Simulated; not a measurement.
# ClH₅N₃Nb: single points with varied inputs, part 2 of 2

Gaussian basis; the settings change from run to run. The steps go on from the part before.

## (7) wB97/STO-3G

Set apart from the defaults: atoms shaken by 0.03 Å, high accuracy.

in.yaml

```yaml
crystal:
  periodic: [false, false, false]
  atoms:
    - {symbol: N, position_ang: [-1.286845, 0.877293, -0.974800]}
    - {symbol: Nb, position_ang: [-0.018119, -0.220194, -0.454601]}
    - {symbol: N, position_ang: [-0.760394, -1.137329, 1.091365]}
    - {symbol: N, position_ang: [1.522010, 0.914778, 0.009221]}
    - {symbol: Cl, position_ang: [0.538243, -1.757490, -2.118917]}
    - {symbol: H, position_ang: [-1.924652, 1.539781, -1.434256]}
    - {symbol: H, position_ang: [-1.685597, -0.960115, 1.542778]}
    - {symbol: H, position_ang: [-0.236985, -1.806613, 1.654055]}
    - {symbol: H, position_ang: [1.556408, 1.893817, -0.005283]}
    - {symbol: H, position_ang: [2.324648, 0.532483, 0.563533]}
basis:
  gaussian: {orbitals: STO-3G}
hamiltonian: {xc: {name: wB97}}
accuracy: high
```

Started as:

```
$ dft run in.yaml --threads 4 --pin off --events-out ev --progress --plain --max-ram 10444MiB
```

The log of the run (excerpt; [...] marks lines left out):

```text
Functional definition: wB97
  name "wB97"
  cite "Chai & Head-Gordon, J. Chem. Phys. 128, 084106 (2008) doi:10.1063/1.2834918"
  cite "Becke, J. Chem. Phys. 107, 8554 (1997) doi:10.1063/1.475007"
[...]
  # The coefficients of nought are those of the uniform gas.
[...]
      + integral(e_c_pw_opposite_spin*poly(b97_u_opposite, 1, cos1, cos2, cos3, cos4))
1218 factors; integrals over basis functions are off by at most 4.3e-9 eV
385 factors; integrals over basis functions are off by at most 1.4e-9 eV
[...]
mean field -118054.38834744 eV, -4338.4187516300 hartree, gradient 6.0e-8 eV, S^2 0.000000; 0 other end points of the search recorded, 0 dependent functions left out
reference -118054.38834670 eV, -4338.4187516029 hartree; 42, 42 occupied and 14, 14 virtual orbitals, 1218 factors
Total energy: -118054.38834670 eV, -4338.4187516029 hartree
```

Wall time 8.5 s (4 threads of Arm Neoverse V2, shared host); peak memory 0.53 GiB.

## (8) wPBEh/def2-mTZVP

Options: charge +1, multiplicity 2, a grid of angular degree 47.

in.yaml

```yaml
crystal:
  periodic: [false, false, false]
  atoms:
    - {symbol: N, position_ang: [-1.232860, 0.921794, -0.965470]}
    - {symbol: Nb, position_ang: [-0.012656, -0.198706, -0.433351]}
    - {symbol: N, position_ang: [-0.801708, -1.135135, 1.107993]}
    - {symbol: N, position_ang: [1.527827, 0.913906, 0.080691]}
    - {symbol: Cl, position_ang: [0.610705, -1.733008, -2.080162]}
    - {symbol: H, position_ang: [-1.930525, 1.479709, -1.434766]}
    - {symbol: H, position_ang: [-1.726826, -0.988922, 1.481082]}
    - {symbol: H, position_ang: [-0.288543, -1.779021, 1.695451]}
    - {symbol: H, position_ang: [1.579272, 1.919121, 0.023103]}
    - {symbol: H, position_ang: [2.358313, 0.549163, 0.528229]}
basis:
  gaussian: {orbitals: def2-mTZVP, final_grid: {core_spheres: 20, valence_spheres: 16, degree: 47}}
total_charge: 1
magnetization: {spin_polarized: true, initial_magnetization: 1}
hamiltonian: {xc: {name: wPBEh}}
output: {forces: true}
```

Launched as before.

The log of the run (excerpt; [...] marks lines left out):

```text
Functional definition: wPBEh
  name "wPBEh"
  cite "Heyd, Scuseria & Ernzerhof, J. Chem. Phys. 118, 8207 (2003) doi:10.1063/1.1564060"
  cite "Krukau, Vydrov, Izmaylov & Scuseria, J. Chem. Phys. 125, 224106 (2006) doi:10.1063/1.2404663"
  cite "Heyd & Scuseria, J. Chem. Phys. 120, 7274 (2004) doi:10.1063/1.1668634"
  cite "Ernzerhof & Perdew, J. Chem. Phys. 109, 3313 (1998) doi:10.1063/1.476928"
  cite "Perdew, Burke & Ernzerhof, Phys. Rev. Lett. 77, 3865 (1996) doi:10.1103/PhysRevLett.77.3865"
  parent pbe
[...]
1209 factors; integrals over basis functions are off by at most 1.1e-3 eV
127 factors; integrals over basis functions are off by at most 5.1e-7 eV
[...]
mean field -18612.78532476 eV, -684.0072444858 hartree, gradient 1.2e-5 eV, S^2 0.797561; 4 other end points of the search recorded, 0 dependent functions left out
[...]
Atom 0 at    -1.232860     0.921794    -0.965470 Å, force     0.497129    -0.324181     0.480881 eV/Å
Atom 1 at    -0.012656    -0.198706    -0.433351 Å, force    -0.658815    -0.741964    -2.973971 eV/Å
Atom 2 at    -0.801708    -1.135135     1.107993 Å, force    -0.071928     0.160659     1.240286 eV/Å
Atom 3 at     1.527827     0.913906     0.080691 Å, force     0.413483     0.587689     1.026338 eV/Å
Atom 4 at     0.610705    -1.733008    -2.080162 Å, force    -0.119211     0.319587     0.367148 eV/Å
Atom 5 at    -1.930525     1.479709    -1.434766 Å, force    -0.288112     0.212180    -0.230138 eV/Å
Atom 6 at    -1.726826    -0.988922     1.481082 Å, force    -0.496129    -0.090016     0.133482 eV/Å
Atom 7 at    -0.288543    -1.779021     1.695451 Å, force     0.077114    -0.485534     0.146221 eV/Å
Atom 8 at     1.579272     1.919121     0.023103 Å, force     0.148261     0.476765    -0.150742 eV/Å
Atom 9 at     2.358313     0.549163     0.528229 Å, force     0.498209    -0.115185    -0.039505 eV/Å
Dipole moment:     0.101663     0.415213     1.058727 e Å
```

Wall time 13 s (4 threads of Arm Neoverse V2, shared host); peak memory 0.51 GiB.

Largest force 3.135 eV/Å, ⟨S²⟩ 0.798.

## (9) B3LYP5/def2-SVPD

Options: charge +1, multiplicity 2, atoms shaken by 0.08 Å.

in.yaml

```yaml
crystal:
  periodic: [false, false, false]
  atoms:
    - {symbol: N, position_ang: [-1.377786, 0.952199, -0.997770]}
    - {symbol: Nb, position_ang: [-0.132458, -0.160700, -0.597106]}
    - {symbol: N, position_ang: [-0.686077, -1.160850, 1.102495]}
    - {symbol: N, position_ang: [1.657489, 0.912139, 0.085561]}
    - {symbol: Cl, position_ang: [0.613612, -1.932255, -1.903080]}
    - {symbol: H, position_ang: [-1.979441, 1.553098, -1.435286]}
    - {symbol: H, position_ang: [-1.782375, -0.956711, 1.408001]}
    - {symbol: H, position_ang: [-0.349666, -1.767007, 1.614547]}
    - {symbol: H, position_ang: [1.506169, 2.004259, 0.038123]}
    - {symbol: H, position_ang: [2.398099, 0.487232, 0.628288]}
basis:
  gaussian: {orbitals: def2-SVPD}
total_charge: 1
magnetization: {spin_polarized: true, initial_magnetization: 1}
hamiltonian: {xc: {name: B3LYP5}}
```

Launched as before.

The log of the run (excerpt; [...] marks lines left out):

```text
Functional definition: B3LYP5
  name "B3LYP5"
  cite "Stephens, Devlin, Chabalowski & Frisch, J. Phys. Chem. 98, 11623 (1994) doi:10.1021/j100096a001"
  cite "Becke, Phys. Rev. A 38, 3098 (1988) doi:10.1103/PhysRevA.38.3098"
  cite "Lee, Yang & Parr, Phys. Rev. B 37, 785 (1988) doi:10.1103/PhysRevB.37.785"
  cite "Vosko, Wilk & Nusair, Can. J. Phys. 58, 1200 (1980) doi:10.1139/p80-159"
[...]
1443 factors; their error is unknown
[...]
mean field -18607.05456368 eV, -683.7966429007 hartree, gradient 6.0e-5 eV, S^2 0.799541; 2 other end points of the search recorded, 0 dependent functions left out
reference -18607.05486494 eV, -683.7966539718 hartree; 28, 27 occupied and 133, 134 virtual orbitals, 1443 factors
Total energy: -18607.05486494 eV, -683.7966539718 hartree
```

Wall time 7 s (4 threads of Arm Neoverse V2, shared host); peak memory 0.56 GiB.

⟨S²⟩ 0.800.

## (10) PBE/cc-pVTZ-DK

This run has a grid of angular degree 47.

in.yaml

```yaml
crystal:
  periodic: [false, false, false]
  atoms:
    - {symbol: N, position_ang: [-1.232860, 0.921794, -0.965470]}
    - {symbol: Nb, position_ang: [-0.012656, -0.198706, -0.433351]}
    - {symbol: N, position_ang: [-0.801708, -1.135135, 1.107993]}
    - {symbol: N, position_ang: [1.527827, 0.913906, 0.080691]}
    - {symbol: Cl, position_ang: [0.610705, -1.733008, -2.080162]}
    - {symbol: H, position_ang: [-1.930525, 1.479709, -1.434766]}
    - {symbol: H, position_ang: [-1.726826, -0.988922, 1.481082]}
    - {symbol: H, position_ang: [-0.288543, -1.779021, 1.695451]}
    - {symbol: H, position_ang: [1.579272, 1.919121, 0.023103]}
    - {symbol: H, position_ang: [2.358313, 0.549163, 0.528229]}
basis:
  gaussian: {orbitals: cc-pVTZ-DK, final_grid: {core_spheres: 20, valence_spheres: 16, degree: 47}}
hamiltonian: {xc: {name: PBE}}
output: {forces: true}
```

The command is unchanged.

The log of the run (excerpt; [...] marks lines left out):

```text
Functional definition: PBE
  name "PBE"
  cite "Perdew, Burke & Ernzerhof, Phys. Rev. Lett. 77, 3865 (1996) doi:10.1103/PhysRevLett.77.3865"
  parent pbe
[...]
1666 factors; their error is unknown
[...]
mean field -121035.05335766 eV, -4447.9561703881 hartree, gradient 5.2e-5 eV, S^2 0.000000; 0 other end points of the search recorded, 0 dependent functions left out
[...]
reference -121035.05343396 eV, -4447.9561731923 hartree; 42, 42 occupied and 229, 229 virtual orbitals, 1666 factors
Total energy: -121035.05343396 eV, -4447.9561731923 hartree
Relativity: scalar
Atom 0 at    -1.232860     0.921794    -0.965470 Å, force    -0.336675     0.360851    -0.043568 eV/Å
Atom 1 at    -0.012656    -0.198706    -0.433351 Å, force     0.395595    -0.449443     0.000493 eV/Å
Atom 2 at    -0.801708    -1.135135     1.107993 Å, force    -0.032932    -0.009557    -0.037188 eV/Å
Atom 3 at     1.527827     0.913906     0.080691 Å, force    -0.007479     0.012864    -0.048302 eV/Å
Atom 4 at     0.610705    -1.733008    -2.080162 Å, force     0.074445    -0.187311    -0.204752 eV/Å
Atom 5 at    -1.930525     1.479709    -1.434766 Å, force    -0.273970     0.211552    -0.199318 eV/Å
Atom 6 at    -1.726826    -0.988922     1.481082 Å, force    -0.338880     0.036100     0.155482 eV/Å
Atom 7 at    -0.288543    -1.779021     1.695451 Å, force     0.176570    -0.227933     0.222362 eV/Å
Atom 8 at     1.579272     1.919121     0.023103 Å, force     0.042848     0.371855    -0.012903 eV/Å
Atom 9 at     2.358313     0.549163     0.528229 Å, force     0.300477    -0.118977     0.167694 eV/Å
Dipole moment:     0.018487     0.275695     0.591822 e Å
```

Wall time 9 s (4 threads of Arm Neoverse V2, shared host); peak memory 0.52 GiB.

Largest force 0.599 eV/Å, dipole 3.14 D.

## (11) All runs side by side

```tsv
level	charge	multiplicity	geometry	functions	energy (eV)	time
B2GP-PLYP/ANO-RCC-VTZP	1	2	scaled, point charge	262	-121014.981	7.9 min
B97M-V/def2-TZVPD	0	1	relaxed	242	-18628.222	15 s
wB97/STO-3G	0	1	relaxed	56	-118054.414	1.4 s
r2SCAN/def2-TZVP	0	1	relaxed	200	-18629.706	20 s
RPA/def2-TZVPP	0	1	relaxed	261	-18615.497	7.5 s
wB97/STO-3G	0	1	shaken	56	-118054.388	8.5 s
wPBEh/def2-mTZVP	1	2	relaxed	127	-18612.785	13 s
B3LYP5/def2-SVPD	1	2	shaken	161	-18607.055	7 s
PBE/cc-pVTZ-DK	0	1	relaxed	271	-121035.053	9 s
```

## (12) What came out

What follows sums up all 2 parts.

| quantity | value |
| --- | --- |
| runs | 9 |
| quickest | wB97/STO-3G, 1.4 s |
| slowest | B2GP-PLYP/ANO-RCC-VTZP, 7.9 min |
| spread of total energies, same state and geometry | 102419.6 eV |
| dipole, same state and geometry | 3.07 to 3.19 D |

B2GP-PLYP/ANO-RCC-VTZP took 337 times as long as wB97/STO-3G. The jobs differ in tasks and options as well as level. Total energies at one charge and spin differ by 102420 eV between levels, so only differences within one level mean anything. Some of these runs are scalar-relativistic and others not, which shifts the totals of all-electron atoms past neon by eV; core potentials, where a basis has them, take the core out of the total altogether. At the PBE0-D4/def2-TZVP geometry and in the same state, runs without warnings or point charges leave forces up to 0.65 eV/Å (B97M-V/def2-TZVPD). At that geometry and state the dipole changes by 4 % between the lowest and highest value.
